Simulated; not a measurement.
# Ir: a listed cell, distorted in several ways

A set of self-consistent runs on Ir under random distortions, further strains and shifts, distortions that keep the symmetry, other functionals, to map its energy surface near the listed cell.

Computed with an electronic-structure code (DFT PBE, scalar-relativistic, plane waves, PAW, unless a step's input says otherwise).

1 further run of the same task is left out (set aside as unsound or not needed).

## Step 1: The starting structure

The structure is cubic, space group Fm-3m (No. 225). Conventional cell: a = 3.839 Å, b = 3.839 Å, c = 3.839 Å, α = 90.00°, β = 90.00°, γ = 90.00°. Around Ir (site symmetry m-3m) lie 12 Ir at 2.71 Å.

Coordinates:

```cif
data_structure
_symmetry_space_group_name_H-M 'Fm-3m'
_symmetry_Int_Tables_number 225
_cell_length_a 3.8394
_cell_length_b 3.8394
_cell_length_c 3.8394
_cell_angle_alpha 90.000
_cell_angle_beta 90.000
_cell_angle_gamma 90.000
_cell_volume 56.60
loop_
_atom_site_label
_atom_site_type_symbol
_atom_site_symmetry_multiplicity
_atom_site_Wyckoff_symbol
_atom_site_fract_x
_atom_site_fract_y
_atom_site_fract_z
_atom_site_occupancy
Ir1 Ir 4 a 0.00000 0.00000 0.00000 1
```

The structure comes from the Crystallography Open Database.

## Step 2: A distortion that keeps the symmetry

The change: strain xx, yy, zz, yz, xz, xy = +0.3, +0.3, +0.3, +0.0, +0.0, +0.0 %.

File input.yaml:

```yaml
crystal:
  lattice:
    - [0.0, 1.926111798, 1.926111798]
    - [1.926111798, 0.0, 1.926111798]
    - [1.926111798, 1.926111798, 0.0]
  atoms:
    - { symbol: Ir, position: [0.0, 0.0, 0.0] }
basis:
  ecutwfc: 420
kpoints:
  mp_grid: { grid: [18, 18, 18] }
hamiltonian:
  xc: pbe
scf:
  occupations: { method: gaussian, width: 0.1 }
output:
  forces: true
  stress: true
  eigenvalues: true
```

On the command line:

```console
$ dft run input.yaml --threads 1 --pin off --max-ram 1331MiB --backend cpu --events-out ev --progress --plain --runs-dir out
```

Output, shortened:

```text
Warning: RAYON_NUM_THREADS=1 ignored (pool sized by the plan → 1); use --threads N
[...]
Pseudopotentials: kind: paw
Pseudopotential: Ir, paw, valence charge 17, recommended cutoff 420 eV (normal), Ir.paw
Functional definition: PBE
[...]
Crystal: 1 atoms, lattice volume = 14.291 Å³
Basis set: ecut = 420 eV, 283 PW (Γ), exchange–correlation on 40×40×40 points (8 copies of the dense FFT grid, shifted against one another)
Bands: 13, of which v1, the nominal top of the filled ones, is band 9 counted from 1 (8 counted from 0)
Symmetry: 48 space group operations
Space group: Fm-3m (ITA 225), of the structure as read, at distance tolerance 2.4e-5 Å
k-points: 195 of 5832
[...]
SCF iter   1: F=—  HF=-11935.309198 eV  |F-HF|=—  |Δ(HF+E_count)|=         —  Δρ=3.95e-3  dr2=2.99e-4  ethr=1.77e-3  ⟨swp⟩=5.0  Hψ=12798  notcnv=0
[...]
SCF iter   6: F=-11935.310140 eV  HF=-11935.310140 eV  |F-HF|=1.18e-10  |Δ(HF+E_count)|=   1.39e-8  Δρ=1.30e-6  dr2=1.71e-10  ethr=4.40e-10  ⟨swp⟩=3.4  Hψ=9098  notcnv=0
[...]
SCF converged after 6 iterations
Free energy (F): -11935.310140 eV
[...]
E sigma→0 (E₀):  -11935.307563 eV
Entropy (-TS):   -0.005154 eV (-5.154 meV/atom)
Fermi energy:    25.535478 eV
[...]
--- Forces (eV/Å), atoms counted from 1 ---
  atom   1  Ir    -0.00000000    -0.00000000     0.00000000
[...]
--- Stress (GPa, compression-positive) ---
        5.148997       0.000000       0.000000
        0.000000       5.148997      -0.000000
        0.000000      -0.000000       5.148997
  P = ⅓ Tr σ = 5.1490 GPa (51.490 kbar)
--- Band table (eV; the first three rows and the last of 195) ---
  k-point 0: bands = ["-67.3435", "-23.8369", "-23.8369", "-23.8369", "14.4821", "21.6704", "21.6704", "21.6704", "24.3219", "24.3219", "39.1314", "44.5874", "44.5874"]
[...]
```

Run time: 1 s. Hardware: 1 thread of an x86-64 CPU, shared host; peak memory 0.35 GiB.

## Step 3: A distortion of lower symmetry

What differs from the listed cell: strain xx, yy, zz, yz, xz, xy = -2.4, +6.6, +6.6, +0.0, +0.0, +0.0 %.

File input.yaml:

```yaml
crystal:
  lattice:
    - [0.0, 2.045939472, 2.045939472]
    - [1.873166472, 0.0, 2.045939472]
    - [1.873166472, 2.045939472, 0.0]
  atoms:
    - { symbol: Ir, position: [0.0, 0.0, 0.0] }
basis:
  ecutwfc: 420
kpoints:
  mp_grid: { grid: [16, 16, 16] }
hamiltonian:
  xc: pbe
scf:
  occupations: { method: gaussian, width: 0.1 }
output:
  forces: true
  stress: true
  eigenvalues: true
```

On the command line:

```console
$ dft run input.yaml --threads 1 --pin off --max-ram 1331MiB --backend cpu --events-out ev --progress --plain --runs-dir out
```

Output, shortened:

```text
Warning: RAYON_NUM_THREADS=1 ignored (pool sized by the plan → 1); use --threads N
[...]
Pseudopotentials: kind: paw
Pseudopotential: Ir, paw, valence charge 17, recommended cutoff 420 eV (normal), Ir.paw
Functional definition: PBE
[...]
Crystal: 1 atoms, lattice volume = 15.682 Å³
Basis set: ecut = 420 eV, 307 PW (Γ), exchange–correlation on 40×40×40 points (8 copies of the dense FFT grid, shifted against one another)
Bands: 13, of which v1, the nominal top of the filled ones, is band 9 counted from 1 (8 counted from 0)
Symmetry: 16 space group operations
Space group: I4/mmm (ITA 139), of the structure as read, at distance tolerance 2.5e-5 Å
k-points: 349 of 4096
[...]
SCF iter   1: F=—  HF=-11935.148032 eV  |F-HF|=—  |Δ(HF+E_count)|=         —  Δρ=5.34e-3  dr2=8.44e-4  ethr=1.77e-3  ⟨swp⟩=5.0  Hψ=22584  notcnv=0
[...]
SCF iter   6: F=-11935.148925 eV  HF=-11935.148925 eV  |F-HF|=1.75e-9  |Δ(HF+E_count)|=   2.50e-8  Δρ=5.02e-6  dr2=1.05e-9  ethr=1.85e-10  ⟨swp⟩=2.9  Hψ=15318  notcnv=0
[...]
SCF converged after 6 iterations
Free energy (F): -11935.148925 eV
[...]
E sigma→0 (E₀):  -11935.145250 eV
Entropy (-TS):   -0.007349 eV (-7.349 meV/atom)
Fermi energy:    22.627047 eV
[...]
--- Forces (eV/Å), atoms counted from 1 ---
  atom   1  Ir     0.00000000     0.00000000     0.00000000
[...]
--- Stress (GPa, compression-positive) ---
       -5.937166       0.000000       0.000000
        0.000000     -28.285003       0.000000
        0.000000      -0.000000     -28.285003
  P = ⅓ Tr σ = -20.8357 GPa (-208.357 kbar)
--- Band table (eV; the first three rows and the last of 349) ---
  k-point 0: bands = ["-69.9134", "-26.5070", "-26.5070", "-26.4407", "12.5897", "19.0738", "19.0738", "20.0086", "20.9678", "22.1666", "36.6341", "40.6713", "40.6713"]
[...]
```

It took 1.8 s on 1 thread of an x86-64 CPU, shared host; peak memory 0.39 GiB.

## Step 4: A change within the space group

What differs from the listed cell: strain xx, yy, zz, yz, xz, xy = +1.7, +1.7, +1.7, +0.0, +0.0, +0.0 %.

File input.yaml:

```yaml
crystal:
  lattice:
    - [0.0, 1.952603658, 1.952603658]
    - [1.952603658, 0.0, 1.952603658]
    - [1.952603658, 1.952603658, 0.0]
  atoms:
    - { symbol: Ir, position: [0.0, 0.0, 0.0] }
basis:
  ecutwfc: 420
kpoints:
  mp_grid: { grid: [18, 18, 18] }
hamiltonian:
  xc: pbe
scf:
  occupations: { method: gaussian, width: 0.1 }
output:
  forces: true
  stress: true
  eigenvalues: true
```

On the command line:

```console
$ dft run input.yaml --threads 1 --pin off --max-ram 1331MiB --backend cpu --events-out ev --progress --plain --runs-dir out
```

Output, shortened:

```text
Warning: RAYON_NUM_THREADS=1 ignored (pool sized by the plan → 1); use --threads N
[...]
Pseudopotentials: kind: paw
Pseudopotential: Ir, paw, valence charge 17, recommended cutoff 420 eV (normal), Ir.paw
Functional definition: PBE
[...]
Crystal: 1 atoms, lattice volume = 14.889 Å³
Basis set: ecut = 420 eV, 283 PW (Γ), exchange–correlation on 40×40×40 points (8 copies of the dense FFT grid, shifted against one another)
Bands: 13, of which v1, the nominal top of the filled ones, is band 9 counted from 1 (8 counted from 0)
Symmetry: 48 space group operations
Space group: Fm-3m (ITA 225), of the structure as read, at distance tolerance 2.5e-5 Å
k-points: 195 of 5832
[...]
SCF iter   1: F=—  HF=-11935.301426 eV  |F-HF|=—  |Δ(HF+E_count)|=         —  Δρ=3.93e-3  dr2=3.05e-4  ethr=1.77e-3  ⟨swp⟩=5.0  Hψ=12671  notcnv=0
[...]
SCF iter   6: F=-11935.302466 eV  HF=-11935.302466 eV  |F-HF|=1.65e-9  |Δ(HF+E_count)|=   3.51e-8  Δρ=5.16e-6  dr2=2.75e-9  ethr=3.33e-10  ⟨swp⟩=3.1  Hψ=9110  notcnv=0
[...]
SCF converged after 6 iterations
Free energy (F): -11935.302466 eV
[...]
E sigma→0 (E₀):  -11935.299672 eV
Entropy (-TS):   -0.005588 eV (-5.588 meV/atom)
Fermi energy:    24.240140 eV
[...]
--- Forces (eV/Å), atoms counted from 1 ---
  atom   1  Ir    -0.00000000     0.00000000     0.00000000
[...]
--- Stress (GPa, compression-positive) ---
       -8.684532      -0.000000       0.000000
        0.000000      -8.684532      -0.000000
        0.000000       0.000000      -8.684532
  P = ⅓ Tr σ = -8.6845 GPa (-86.845 kbar)
--- Band table (eV; the first three rows and the last of 195) ---
  k-point 0: bands = ["-68.5171", "-25.0471", "-25.0471", "-25.0471", "13.6201", "20.6137", "20.6137", "20.6137", "23.0977", "23.0977", "37.9508", "43.1805", "43.1805"]
[...]
```

Wall time 1 s (1 thread of an x86-64 CPU, shared host); peak memory 0.35 GiB.

## Step 5: A distortion of lower symmetry

The change: strain xx, yy, zz, yz, xz, xy = +0.5, +2.0, +0.5, +0.0, +0.0, +0.0 %.

File input.yaml:

```yaml
crystal:
  lattice:
    - [0.0, 1.957806045, 1.929010545]
    - [1.929010545, 0.0, 1.929010545]
    - [1.929010545, 1.957806045, 0.0]
  atoms:
    - { symbol: Ir, position: [0.0, 0.0, 0.0] }
basis:
  ecutwfc: 420
kpoints:
  mp_grid: { grid: [16, 16, 16] }
hamiltonian:
  xc: pbe
scf:
  occupations: { method: gaussian, width: 0.1 }
output:
  forces: true
  stress: true
  eigenvalues: true
  populations: true
```

On the command line:

```console
$ dft run input.yaml --threads 1 --pin off --max-ram 1331MiB --backend cpu --events-out ev --progress --plain --runs-dir out
```

Output, shortened:

```text
Warning: RAYON_NUM_THREADS=1 ignored (pool sized by the plan → 1); use --threads N
[...]
Pseudopotentials: kind: paw
Pseudopotential: Ir, paw, valence charge 17, recommended cutoff 420 eV (normal), Ir.paw
Functional definition: PBE
[...]
Crystal: 1 atoms, lattice volume = 14.570 Å³
Basis set: ecut = 420 eV, 283 PW (Γ), exchange–correlation on 40×40×40 points (8 copies of the dense FFT grid, shifted against one another)
Bands: 13, of which v1, the nominal top of the filled ones, is band 9 counted from 1 (8 counted from 0)
Symmetry: 16 space group operations
Space group: I4/mmm (ITA 139), of the structure as read, at distance tolerance 2.4e-5 Å
k-points: 349 of 4096
[...]
SCF iter   1: F=—  HF=-11935.300031 eV  |F-HF|=—  |Δ(HF+E_count)|=         —  Δρ=4.04e-3  dr2=3.30e-4  ethr=1.77e-3  ⟨swp⟩=5.0  Hψ=22687  notcnv=0
[...]
SCF iter   6: F=-11935.301033 eV  HF=-11935.301033 eV  |F-HF|=9.09e-12  |Δ(HF+E_count)|=   4.39e-9  Δρ=9.21e-7  dr2=3.57e-11  ethr=2.43e-10  ⟨swp⟩=3.3  Hψ=15714  notcnv=0
[...]
SCF converged after 6 iterations
Free energy (F): -11935.301033 eV
[...]
E sigma→0 (E₀):  -11935.297693 eV
Entropy (-TS):   -0.006679 eV (-6.679 meV/atom)
Fermi energy:    24.882498 eV
[...]
--- Forces (eV/Å), atoms counted from 1 ---
  atom   1  Ir     0.00000000     0.00000000     0.00000000
[...]
--- Stress (GPa, compression-positive) ---
        0.272756       0.000000      -0.000000
        0.000000      -4.818697      -0.000000
       -0.000000      -0.000000       0.272756
  P = ⅓ Tr σ = -1.4244 GPa (-14.244 kbar)
--- Band table (eV; the first three rows and the last of 349) ---
  k-point 0: bands = ["-67.8928", "-24.4134", "-24.4011", "-24.4011", "14.0708", "21.0472", "21.2358", "21.2358", "23.6187", "23.8666", "38.5730", "43.6246", "44.0697"]
[...]
--- Löwdin populations: 1 site ---
  site symbol       q [e]
     0     Ir     16.8028
  spilling = 0.011600 (of n_electrons = 17.000000)
```

Wall time 2.7 s (1 thread of an x86-64 CPU, shared host); peak memory 0.37 GiB.

Per atom:

```
atom  Löwdin electrons
 Ir1             16.80
```

The Löwdin counts miss 0.20 of the 17 electrons, which the atomic orbitals do not span, so they are no charges.

(Part 1 of 2 ends here.)
